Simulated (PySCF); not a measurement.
# FrBr at other levels of theory, part 2 of 3

PySCF 2.14.0; each run moves one setting of the base script, with the edits that it forces. Earlier steps stand in the parts before.

### Step 3. Scan

Run 1 changes functional: hcth407 → scan.

Contents of input.py:

```python
from pyscf import gto, dft
from pyscf.geomopt.geometric_solver import optimize

mol = gto.M(
    atom='Fr 0 0 0; Br 0 0 3.551',
    basis='crenbl',
    ecp={'Fr': 'crenbl', 'Br': 'crenbl'},
    charge=0,
    spin=0,
    verbose=4,
)
mf = dft.RKS(mol, xc='scan')
mf.kernel()
g = mf.nuc_grad_method()
g.grid_response = True
mol_eq = optimize(g.as_scanner(), maxsteps=30)
print('optimised geometry (angstrom)')
print(mol_eq.tostring('raw'))
print('orbital energies (hartree):', mf.mo_energy[..., max(0, mol.nelec[1]-3):mol.nelec[0]+3].round(4))
```

Started as:

```sh
OMP_NUM_THREADS=1 python input.py
```

The log of the run:

```text
[lines on the frontier levels of each cycle are left out]
[... 36 set-up lines left out, the same as in an earlier log ...]
XC functionals = scan
    J. Sun, A. Ruzsinszky, and J. P. Perdew.,  Phys. Rev. Lett. 115, 036402 (2015)
    J. Sun, A. Ruzsinszky, and J. P. Perdew.,  Phys. Rev. Lett. 115, 036402 (2015)
[... 12 set-up lines left out, the same as in an earlier log ...]
init E= -149.017420023513
cycle= 1 E= -174.520600491002  delta_E= -25.5  |g|= 0.696  |ddm|= 45.8
cycle= 2 E= -173.808918202945  delta_E= 0.712  |g|= 1.21  |ddm|= 5.18
cycle= 3 E= -174.606287519152  delta_E= -0.797  |g|= 0.285  |ddm|= 4.81
cycle= 4 E= -174.632668674966  delta_E= -0.0264  |g|= 0.0462  |ddm|= 1.21
cycle= 5 E= -174.633274897295  delta_E= -0.000606  |g|= 0.013  |ddm|= 0.449
cycle= 6 E= -174.633339467186  delta_E= -6.46e-05  |g|= 0.00251  |ddm|= 0.0949
cycle= 7 E= -174.633341280274  delta_E= -1.81e-06  |g|= 0.000219  |ddm|= 0.0254
cycle= 8 E= -174.633341296979  delta_E= -1.67e-08  |g|= 6.71e-05  |ddm|= 0.00171
cycle= 9 E= -174.633341298272  delta_E= -1.29e-09  |g|= 1.74e-05  |ddm|= 0.000317
cycle= 10 E= -174.633341298379  delta_E= -1.07e-10  |g|= 1.48e-06  |ddm|= 7.86e-05
Extra cycle  E= -174.633341298379  delta_E= -8.53e-14  |g|= 7.19e-07  |ddm|= 1.02e-05
converged SCF energy = -174.633341298379
Create scanner for <class 'pyscf.grad.rks.Gradients'>
Create scanner for <class 'pyscf.dft.rks.RKS'>
input.py

Current date and time:

#|     Arguments passed to driver run_optimizer():      |#
logIni                    <dir>
maxiter                   30
----------------------------------------------------------
Custom engine selected.
Bonds will be generated from interatomic distances less than 1.20 times sum of covalent radii
6 internal coordinates being used (instead of 6 Cartesians)
Internal coordinate system (atoms numbered from 1):
Distance 1-2
Translation-X 1-2
Translation-Y 1-2
Translation-Z 1-2
Rotation-A 1-2
Rotation-B 1-2
Rotation-C 1-2
> ===== Optimization Info: ====
> Job type: Energy minimization
> Maximum number of optimization cycles: 30
> Initial / maximum trust radius (Angstrom): 0.100 / 0.300
> Convergence Criteria:
> Will converge when all 5 criteria are reached:
>  |Delta-E| < 1.00e-06
>  RMS-Grad  < 3.00e-04
>  Max-Grad  < 4.50e-04
>  RMS-Disp  < 1.20e-03
>  Max-Disp  < 1.80e-03
> === End Optimization Info ===

Geometry optimization cycle 1
Cartesian coordinates (Angstrom)
 Atom        New coordinates             dX        dY        dZ
  Fr   0.000000   0.000000   0.000000    0.000000  0.000000  0.000000
  Br   0.000000   0.000000   3.551000    0.000000  0.000000  0.000000

WARN: Mole.unit (angstrom) is changed to Bohr

New geometry
   1 Fr     0.000000000000   0.000000000000   0.000000000000 AA    0.000000000000   0.000000000000   0.000000000000 Bohr
   2 Br     0.000000000000   0.000000000000   3.551000000000 AA    0.000000000000   0.000000000000   6.710417468331 Bohr

******** <class 'pyscf.scf.hf.RKS_Scanner'> ********
method = RKS_Scanner
initial guess = minao
damping factor = 0
level_shift factor = 0
DIIS = <class 'pyscf.scf.diis.CDIIS'>
diis_start_cycle = 1
diis_space = 8
diis_damp = 0
SCF conv_tol = 1e-09
SCF conv_tol_grad = None
SCF max_cycles = 50
direct_scf = True
direct_scf_tol = 1e-13
XC library pyscf.dft.libxc version 7.0.0
    S. Lehtola, C. Steigemann, M. J.T. Oliveira, and M. A.L. Marques.,  SoftwareX 7, 1–5 (2018)
XC functionals = scan
    J. Sun, A. Ruzsinszky, and J. P. Perdew.,  Phys. Rev. Lett. 115, 036402 (2015)
    J. Sun, A. Ruzsinszky, and J. P. Perdew.,  Phys. Rev. Lett. 115, 036402 (2015)
radial grids:
    Treutler-Ahlrichs [JCP 102, 346 (1995); DOI:10.1063/1.469408] (M4) radial grids

becke partition: Becke, JCP 88, 2547 (1988); DOI:10.1063/1.454033
pruning grids: <function nwchem_prune>
grids dens level: 3
symmetrized grids: False
atomic radii adjust function: <function treutler_atomic_radii_adjust>
small_rho_cutoff = 0
Set gradient conv threshold to 3.16228e-05
tot grids = 46664
init E= -174.633341298379
cycle= 1 E= -174.633341298379  delta_E= -1.99e-13  |g|= 5.98e-07  |ddm|= 4.82e-06
Extra cycle  E= -174.633341298379  delta_E= 8.53e-14  |g|= 6.23e-07  |ddm|= 4.61e-06
converged SCF energy = -174.633341298379

******** <class 'pyscf.grad.rhf.Gradients_Scanner'> for <class 'pyscf.scf.hf.RKS_Scanner'> ********
unit = Eh/Bohr
grid_response = True
--------------- RKS_Scanner gradients ---------------
         x                y                z
0 Fr    -0.0000000000    -0.0000000000    -0.0156180975
1 Br     0.0000000000     0.0000000000     0.0156180975
----------------------------------------------
cycle 1: E = -174.633341298  dE = -174.633  norm(grad) = 0.0220873
Step    0 : Gradient = 1.562e-02/1.562e-02 (rms/max) Energy = -174.6333412984
Hessian Eigenvalues: 1.73307e-02 5.00000e-02 5.00000e-02 ... 5.00000e-02 5.00000e-02 5.00000e-02

Geometry optimization cycle 2
Cartesian coordinates (Angstrom)
 Atom        New coordinates             dX        dY        dZ
  Fr   0.000000   0.000000   0.100000    0.000000  0.000000  0.100000
  Br  -0.000000  -0.000000   3.451000   -0.000000 -0.000000 -0.100000
New geometry
   1 Fr     0.000000000000   0.000000000000   0.100000000003 AA    0.000000000000   0.000000000000   0.188972612463 Bohr
   2 Br    -0.000000000000  -0.000000000000   3.450999999997 AA   -0.000000000000  -0.000000000000   6.521444855868 Bohr

******** <class 'pyscf.scf.hf.RKS_Scanner'> ********
method = RKS_Scanner
initial guess = minao
damping factor = 0
level_shift factor = 0
DIIS = <class 'pyscf.scf.diis.CDIIS'>
diis_start_cycle = 1
diis_space = 8
diis_damp = 0
SCF conv_tol = 1e-09
SCF conv_tol_grad = None
SCF max_cycles = 50
direct_scf = True
direct_scf_tol = 1e-13
XC library pyscf.dft.libxc version 7.0.0
    S. Lehtola, C. Steigemann, M. J.T. Oliveira, and M. A.L. Marques.,  SoftwareX 7, 1–5 (2018)
XC functionals = scan
    J. Sun, A. Ruzsinszky, and J. P. Perdew.,  Phys. Rev. Lett. 115, 036402 (2015)
    J. Sun, A. Ruzsinszky, and J. P. Perdew.,  Phys. Rev. Lett. 115, 036402 (2015)
radial grids:
    Treutler-Ahlrichs [JCP 102, 346 (1995); DOI:10.1063/1.469408] (M4) radial grids

becke partition: Becke, JCP 88, 2547 (1988); DOI:10.1063/1.454033
pruning grids: <function nwchem_prune>
grids dens level: 3
symmetrized grids: False
atomic radii adjust function: <function treutler_atomic_radii_adjust>
small_rho_cutoff = 0
Set gradient conv threshold to 3.16228e-05
tot grids = 46664
init E= -174.647535169015
cycle= 1 E= -174.637904057897  delta_E= 0.00963  |g|= 0.0274  |ddm|= 0.335
cycle= 2 E= -174.637835085741  delta_E= 6.9e-05  |g|= 0.0326  |ddm|= 0.211
cycle= 3 E= -174.638230636733  delta_E= -0.000396  |g|= 0.00287  |ddm|= 0.116
cycle= 4 E= -174.638232103899  delta_E= -1.47e-06  |g|= 0.000666  |ddm|= 0.00714
cycle= 5 E= -174.638232247547  delta_E= -1.44e-07  |g|= 9.2e-05  |ddm|= 0.00359
cycle= 6 E= -174.638232249811  delta_E= -2.26e-09  |g|= 2.1e-05  |ddm|= 0.000356
cycle= 7 E= -174.638232249982  delta_E= -1.7e-10  |g|= 2.36e-06  |ddm|= 0.000154
Extra cycle  E= -174.638232249981  delta_E= 9.38e-13  |g|= 2.31e-06  |ddm|= 1.8e-05
converged SCF energy = -174.638232249981

******** <class 'pyscf.grad.rhf.Gradients_Scanner'> for <class 'pyscf.scf.hf.RKS_Scanner'> ********
unit = Eh/Bohr
grid_response = True
--------------- RKS_Scanner gradients ---------------
         x                y                z
0 Fr     0.0000000000    -0.0000000000    -0.0095671650
1 Br    -0.0000000000     0.0000000000     0.0095671650
----------------------------------------------
cycle 2: E = -174.63823225  dE = -0.00489095  norm(grad) = 0.01353
Step    1 : Displace = 1.000e-01/1.000e-01 (rms/max) Trust = 1.000e-01 (=) Grad = 9.567e-03/9.567e-03 (rms/max) E (change) = -174.6382322500 (-4.891e-03) Quality = 1.048
Hessian Eigenvalues: 1.60101e-02 5.00000e-02 5.00000e-02 ... 5.00000e-02 5.00000e-02 5.00000e-02

Geometry optimization cycle 3
Cartesian coordinates (Angstrom)
 Atom        New coordinates             dX        dY        dZ
  Fr  -0.000000   0.000000   0.241421   -0.000000  0.000000  0.141421
  Br   0.000000  -0.000000   3.309579    0.000000 -0.000000 -0.141421
New geometry
   1 Fr    -0.000000000000   0.000000000000   0.241421356245 AA   -0.000000000000   0.000000000000   0.456220243924 Bohr
   2 Br     0.000000000000  -0.000000000000   3.309578643755 AA    0.000000000000  -0.000000000000   6.254197224406 Bohr

******** <class 'pyscf.scf.hf.RKS_Scanner'> ********
method = RKS_Scanner
initial guess = minao
damping factor = 0
level_shift factor = 0
DIIS = <class 'pyscf.scf.diis.CDIIS'>
diis_start_cycle = 1
diis_space = 8
diis_damp = 0
SCF conv_tol = 1e-09
SCF conv_tol_grad = None
SCF max_cycles = 50
direct_scf = True
direct_scf_tol = 1e-13
XC library pyscf.dft.libxc version 7.0.0
    S. Lehtola, C. Steigemann, M. J.T. Oliveira, and M. A.L. Marques.,  SoftwareX 7, 1–5 (2018)
XC functionals = scan
    J. Sun, A. Ruzsinszky, and J. P. Perdew.,  Phys. Rev. Lett. 115, 036402 (2015)
    J. Sun, A. Ruzsinszky, and J. P. Perdew.,  Phys. Rev. Lett. 115, 036402 (2015)
radial grids:
    Treutler-Ahlrichs [JCP 102, 346 (1995); DOI:10.1063/1.469408] (M4) radial grids

becke partition: Becke, JCP 88, 2547 (1988); DOI:10.1063/1.454033
pruning grids: <function nwchem_prune>
grids dens level: 3
symmetrized grids: False
atomic radii adjust function: <function treutler_atomic_radii_adjust>
small_rho_cutoff = 0
Set gradient conv threshold to 3.16228e-05
tot grids = 46664
init E= -174.655623687817
cycle= 1 E= -174.637491783101  delta_E= 0.0181  |g|= 0.04  |ddm|= 0.509
cycle= 2 E= -174.637359502947  delta_E= 0.000132  |g|= 0.0473  |ddm|= 0.358
cycle= 3 E= -174.638184276483  delta_E= -0.000825  |g|= 0.00384  |ddm|= 0.18
cycle= 4 E= -174.638186922972  delta_E= -2.65e-06  |g|= 0.000844  |ddm|= 0.0101
cycle= 5 E= -174.638187107849  delta_E= -1.85e-07  |g|= 0.000119  |ddm|= 0.00505
[... 16 lines left out ...]

Geometry optimization cycle 4
Cartesian coordinates (Angstrom)
 Atom        New coordinates             dX        dY        dZ
  Fr  -0.000000   0.000000   0.170711   -0.000000 -0.000000 -0.070711
  Br   0.000000  -0.000000   3.380289    0.000000  0.000000  0.070711
New geometry
   1 Fr    -0.000000000000   0.000000000000   0.170710678124 AA   -0.000000000000   0.000000000000   0.322596428193 Bohr
   2 Br     0.000000000000  -0.000000000000   3.380289321876 AA    0.000000000000  -0.000000000000   6.387821040137 Bohr

******** <class 'pyscf.scf.hf.RKS_Scanner'> ********
method = RKS_Scanner
initial guess = minao
damping factor = 0
level_shift factor = 0
DIIS = <class 'pyscf.scf.diis.CDIIS'>
diis_start_cycle = 1
diis_space = 8
diis_damp = 0
SCF conv_tol = 1e-09
SCF conv_tol_grad = None
SCF max_cycles = 50
direct_scf = True
direct_scf_tol = 1e-13
XC library pyscf.dft.libxc version 7.0.0
    S. Lehtola, C. Steigemann, M. J.T. Oliveira, and M. A.L. Marques.,  SoftwareX 7, 1–5 (2018)
XC functionals = scan
    J. Sun, A. Ruzsinszky, and J. P. Perdew.,  Phys. Rev. Lett. 115, 036402 (2015)
    J. Sun, A. Ruzsinszky, and J. P. Perdew.,  Phys. Rev. Lett. 115, 036402 (2015)
radial grids:
    Treutler-Ahlrichs [JCP 102, 346 (1995); DOI:10.1063/1.469408] (M4) radial grids

becke partition: Becke, JCP 88, 2547 (1988); DOI:10.1063/1.454033
pruning grids: <function nwchem_prune>
grids dens level: 3
symmetrized grids: False
atomic radii adjust function: <function treutler_atomic_radii_adjust>
small_rho_cutoff = 0
Set gradient conv threshold to 3.16228e-05
tot grids = 46664
init E= -174.634938719611
cycle= 1 E= -174.639485238483  delta_E= -0.00455  |g|= 0.0193  |ddm|= 0.274
cycle= 2 E= -174.639440987798  delta_E= 4.43e-05  |g|= 0.0239  |ddm|= 0.223
cycle= 3 E= -174.63966374821  delta_E= -0.000223  |g|= 0.00195  |ddm|= 0.104
cycle= 4 E= -174.639664520006  delta_E= -7.72e-07  |g|= 0.000397  |ddm|= 0.00967
cycle= 5 E= -174.639664557451  delta_E= -3.74e-08  |g|= 7.61e-05  |ddm|= 0.00207
cycle= 6 E= -174.639664559315  delta_E= -1.86e-09  |g|= 1.45e-05  |ddm|= 0.000483
cycle= 7 E= -174.639664559381  delta_E= -6.6e-11  |g|= 1.97e-06  |ddm|= 9.35e-05
Extra cycle  E= -174.639664559381  delta_E= 4.55e-13  |g|= 1.97e-06  |ddm|= 1.86e-05
converged SCF energy = -174.639664559381

******** <class 'pyscf.grad.rhf.Gradients_Scanner'> for <class 'pyscf.scf.hf.RKS_Scanner'> ********
unit = Eh/Bohr
grid_response = True
--------------- RKS_Scanner gradients ---------------
         x                y                z
0 Fr    -0.0000000000    -0.0000000000    -0.0011395591
1 Br     0.0000000000     0.0000000000     0.0011395591
----------------------------------------------
cycle 4: E = -174.639664559  dE = -0.00147745  norm(grad) = 0.00161158
Step    3 : Displace = 7.071e-02/7.071e-02 (rms/max) Trust = 7.071e-02 (-) Grad = 1.140e-03/1.140e-03 (rms/max) E (change) = -174.6396645594 (-1.477e-03) Quality = 0.779
Hessian Eigenvalues: 5.00000e-02 5.00000e-02 5.00000e-02 ... 5.00000e-02 5.00000e-02 5.15828e-02

Geometry optimization cycle 5
Cartesian coordinates (Angstrom)
 Atom        New coordinates             dX        dY        dZ
  Fr   0.000000   0.000000   0.176556    0.000000  0.000000  0.005845
  Br  -0.000000  -0.000000   3.374444   -0.000000 -0.000000 -0.005845
New geometry
   1 Fr     0.000000000000   0.000000000000   0.176555924028 AA    0.000000000000   0.000000000000   0.333642342083 Bohr
   2 Br    -0.000000000000  -0.000000000000   3.374444075972 AA   -0.000000000000  -0.000000000000   6.376775126247 Bohr

******** <class 'pyscf.scf.hf.RKS_Scanner'> ********
method = RKS_Scanner
initial guess = minao
damping factor = 0
level_shift factor = 0
DIIS = <class 'pyscf.scf.diis.CDIIS'>
diis_start_cycle = 1
diis_space = 8
diis_damp = 0
SCF conv_tol = 1e-09
SCF conv_tol_grad = None
SCF max_cycles = 50
direct_scf = True
direct_scf_tol = 1e-13
XC library pyscf.dft.libxc version 7.0.0
    S. Lehtola, C. Steigemann, M. J.T. Oliveira, and M. A.L. Marques.,  SoftwareX 7, 1–5 (2018)
XC functionals = scan
    J. Sun, A. Ruzsinszky, and J. P. Perdew.,  Phys. Rev. Lett. 115, 036402 (2015)
    J. Sun, A. Ruzsinszky, and J. P. Perdew.,  Phys. Rev. Lett. 115, 036402 (2015)
radial grids:
    Treutler-Ahlrichs [JCP 102, 346 (1995); DOI:10.1063/1.469408] (M4) radial grids

becke partition: Becke, JCP 88, 2547 (1988); DOI:10.1063/1.454033
pruning grids: <function nwchem_prune>
grids dens level: 3
symmetrized grids: False
atomic radii adjust function: <function treutler_atomic_radii_adjust>
small_rho_cutoff = 0
Set gradient conv threshold to 3.16228e-05
tot grids = 46664
init E= -174.640199555669
cycle= 1 E= -174.639670236948  delta_E= 0.000529  |g|= 0.00164  |ddm|= 0.0218
cycle= 2 E= -174.639669945557  delta_E= 2.91e-07  |g|= 0.00199  |ddm|= 0.0162
cycle= 3 E= -174.639671455604  delta_E= -1.51e-06  |g|= 0.000162  |ddm|= 0.00797
cycle= 4 E= -174.639671460605  delta_E= -5e-09  |g|= 3.49e-05  |ddm|= 0.000556
cycle= 5 E= -174.639671460936  delta_E= -3.31e-10  |g|= 5.59e-06  |ddm|= 0.000193
Extra cycle  E= -174.63967146094  delta_E= -4.09e-12  |g|= 4.3e-06  |ddm|= 5.04e-05
converged SCF energy = -174.63967146094

******** <class 'pyscf.grad.rhf.Gradients_Scanner'> for <class 'pyscf.scf.hf.RKS_Scanner'> ********
unit = Eh/Bohr
grid_response = True
--------------- RKS_Scanner gradients ---------------
         x                y                z
0 Fr     0.0000000000     0.0000000000    -0.0002346476
1 Br    -0.0000000000    -0.0000000000     0.0002346476
----------------------------------------------
cycle 5: E = -174.639671461  dE = -6.90156e-06  norm(grad) = 0.000331842
Step    4 : Displace = 5.845e-03/5.845e-03 (rms/max) Trust = 1.000e-01 (+) Grad = 2.346e-04/2.346e-04 (rms/max) E (change) = -174.6396714609 (-6.902e-06) Quality = 0.548
Hessian Eigenvalues: 4.09614e-02 5.00000e-02 5.00000e-02 ... 5.00000e-02 5.00000e-02 5.00000e-02

Geometry optimization cycle 6
Cartesian coordinates (Angstrom)
 Atom        New coordinates             dX        dY        dZ
  Fr   0.000000   0.000000   0.178072   -0.000000 -0.000000  0.001516
  Br  -0.000000  -0.000000   3.372928    0.000000  0.000000 -0.001516
New geometry
   1 Fr     0.000000000000   0.000000000000   0.178071622525 AA    0.000000000000   0.000000000000   0.336506597129 Bohr
   2 Br    -0.000000000000  -0.000000000000   3.372928377475 AA   -0.000000000000  -0.000000000000   6.373910871200 Bohr

******** <class 'pyscf.scf.hf.RKS_Scanner'> ********
method = RKS_Scanner
initial guess = minao
damping factor = 0
level_shift factor = 0
DIIS = <class 'pyscf.scf.diis.CDIIS'>
diis_start_cycle = 1
diis_space = 8
diis_damp = 0
SCF conv_tol = 1e-09
SCF conv_tol_grad = None
SCF max_cycles = 50
direct_scf = True
direct_scf_tol = 1e-13
XC library pyscf.dft.libxc version 7.0.0
    S. Lehtola, C. Steigemann, M. J.T. Oliveira, and M. A.L. Marques.,  SoftwareX 7, 1–5 (2018)
XC functionals = scan
    J. Sun, A. Ruzsinszky, and J. P. Perdew.,  Phys. Rev. Lett. 115, 036402 (2015)
    J. Sun, A. Ruzsinszky, and J. P. Perdew.,  Phys. Rev. Lett. 115, 036402 (2015)
radial grids:
    Treutler-Ahlrichs [JCP 102, 346 (1995); DOI:10.1063/1.469408] (M4) radial grids

becke partition: Becke, JCP 88, 2547 (1988); DOI:10.1063/1.454033
pruning grids: <function nwchem_prune>
grids dens level: 3
symmetrized grids: False
atomic radii adjust function: <function treutler_atomic_radii_adjust>
small_rho_cutoff = 0
Set gradient conv threshold to 3.16228e-05
tot grids = 46664
init E= -174.639805489064
cycle= 1 E= -174.639669935433  delta_E= 0.000136  |g|= 0.000426  |ddm|= 0.00573
cycle= 2 E= -174.639669915228  delta_E= 2.02e-08  |g|= 0.00052  |ddm|= 0.0043
cycle= 3 E= -174.639670018283  delta_E= -1.03e-07  |g|= 4.16e-05  |ddm|= 0.0021
cycle= 4 E= -174.639670018619  delta_E= -3.36e-10  |g|= 8.93e-06  |ddm|= 0.00015
Extra cycle  E= -174.639670018615  delta_E= 3.44e-12  |g|= 9.11e-06  |ddm|= 8.12e-05
converged SCF energy = -174.639670018615

******** <class 'pyscf.grad.rhf.Gradients_Scanner'> for <class 'pyscf.scf.hf.RKS_Scanner'> ********
unit = Eh/Bohr
grid_response = True
--------------- RKS_Scanner gradients ---------------
         x                y                z
0 Fr    -0.0000000000     0.0000000000     0.0000120695
1 Br     0.0000000000    -0.0000000000    -0.0000120695
----------------------------------------------
cycle 6: E = -174.639670019  dE = 1.44232e-06  norm(grad) = 1.70689e-05
Step    5 : Displace = 1.516e-03/1.516e-03 (rms/max) Trust = 1.000e-01 (=) Grad = 1.207e-05/1.207e-05 (rms/max) E (change) = -174.6396700186 (+1.442e-06) Quality = -2.146
Rejecting step - quality is lower than -1.0
Hessian Eigenvalues: 4.09614e-02 5.00000e-02 5.00000e-02 ... 5.00000e-02 5.00000e-02 5.00000e-02

Geometry optimization cycle 7
Cartesian coordinates (Angstrom)
 Atom        New coordinates             dX        dY        dZ
  Fr   0.000000   0.000000   0.177314    0.000000  0.000000 -0.000758
  Br  -0.000000  -0.000000   3.373686   -0.000000 -0.000000  0.000758
New geometry
   1 Fr     0.000000000000   0.000000000000   0.177313773277 AA    0.000000000000   0.000000000000   0.335074469606 Bohr
   2 Br    -0.000000000000  -0.000000000000   3.373686226723 AA   -0.000000000000  -0.000000000000   6.375342998724 Bohr

******** <class 'pyscf.scf.hf.RKS_Scanner'> ********
method = RKS_Scanner
initial guess = minao
damping factor = 0
level_shift factor = 0
DIIS = <class 'pyscf.scf.diis.CDIIS'>
diis_start_cycle = 1
diis_space = 8
diis_damp = 0
SCF conv_tol = 1e-09
SCF conv_tol_grad = None
SCF max_cycles = 50
direct_scf = True
direct_scf_tol = 1e-13
XC library pyscf.dft.libxc version 7.0.0
    S. Lehtola, C. Steigemann, M. J.T. Oliveira, and M. A.L. Marques.,  SoftwareX 7, 1–5 (2018)
XC functionals = scan
    J. Sun, A. Ruzsinszky, and J. P. Perdew.,  Phys. Rev. Lett. 115, 036402 (2015)
    J. Sun, A. Ruzsinszky, and J. P. Perdew.,  Phys. Rev. Lett. 115, 036402 (2015)
radial grids:
    Treutler-Ahlrichs [JCP 102, 346 (1995); DOI:10.1063/1.469408] (M4) radial grids

becke partition: Becke, JCP 88, 2547 (1988); DOI:10.1063/1.454033
pruning grids: <function nwchem_prune>
grids dens level: 3
symmetrized grids: False
atomic radii adjust function: <function treutler_atomic_radii_adjust>
small_rho_cutoff = 0
Set gradient conv threshold to 3.16228e-05
tot grids = 46664
init E= -174.63960361186
cycle= 1 E= -174.639670885747  delta_E= -6.73e-05  |g|= 0.00022  |ddm|= 0.00291
cycle= 2 E= -174.639670879993  delta_E= 5.75e-09  |g|= 0.00027  |ddm|= 0.00223
cycle= 3 E= -174.639670907742  delta_E= -2.77e-08  |g|= 2.06e-05  |ddm|= 0.00109
cycle= 4 E= -174.639670907828  delta_E= -8.62e-11  |g|= 4.42e-06  |ddm|= 7.7e-05
Extra cycle  E= -174.639670907828  delta_E= 6.25e-13  |g|= 4.45e-06  |ddm|= 3.95e-05
converged SCF energy = -174.639670907828

******** <class 'pyscf.grad.rhf.Gradients_Scanner'> for <class 'pyscf.scf.hf.RKS_Scanner'> ********
unit = Eh/Bohr
grid_response = True
--------------- RKS_Scanner gradients ---------------
         x                y                z
0 Fr     0.0000000000    -0.0000000000    -0.0001117418
1 Br    -0.0000000000     0.0000000000     0.0001117418
----------------------------------------------
cycle 7: E = -174.639670908  dE = -8.89212e-07  norm(grad) = 0.000158027
Step    6 : Displace = 7.578e-04/7.578e-04 (rms/max) Trust = 7.578e-04 (x) Grad = 1.117e-04/1.117e-04 (rms/max) E (change) = -174.6396709078 (+5.531e-07) Quality = -1.097
Hessian Eigenvalues: 4.09614e-02 5.00000e-02 5.00000e-02 ... 5.00000e-02 5.00000e-02 5.00000e-02
Converged! =D

    #| If this code has benefited your research, please support us by citing: |#
    #| Wang, L.-P.; Song, C.C. (2016) "Geometry optimization made simple with |#
    #| translation and rotation coordinates", J. Chem, Phys. 144, 214108.     |#
    #|                                     |#
optimised geometry (angstrom)
Fr          0.00000000        0.00000000        0.17731377
Br         -0.00000000       -0.00000000        3.37368623
orbital energies (hartree): [-0.1622 -0.1522 -0.1522 -0.0541 -0.0048 -0.0048]
```

Run time: 35 s. Hardware: 1 thread of Arm Neoverse V2, shared host.

This run: at the starting geometry E(SCF) = -174.633341 Eh, 10 cycles, optimised bond 3.196 Å in 7 steps; the optimisation lowers the energy by 0.172 eV.

Step by step: (the energy doesn't fall at every step)

| step | energy from step 1 (hartree) |
| --- | --- |
| 1 | 0.000000 |
| 2 | -0.004891 |
| 3 | -0.004846 |
| 4 | -0.006323 |
| 5 | -0.006330 |
| 6 | -0.006329 |
| 7 | -0.006330 |

The bond:

| bond | before (Å) | after (Å) | change (Å) |
| --- | --- | --- | --- |
| Fr1–Br2 | 3.551 | 3.196 | -0.355 |

(Continued in part 3 of 3.)
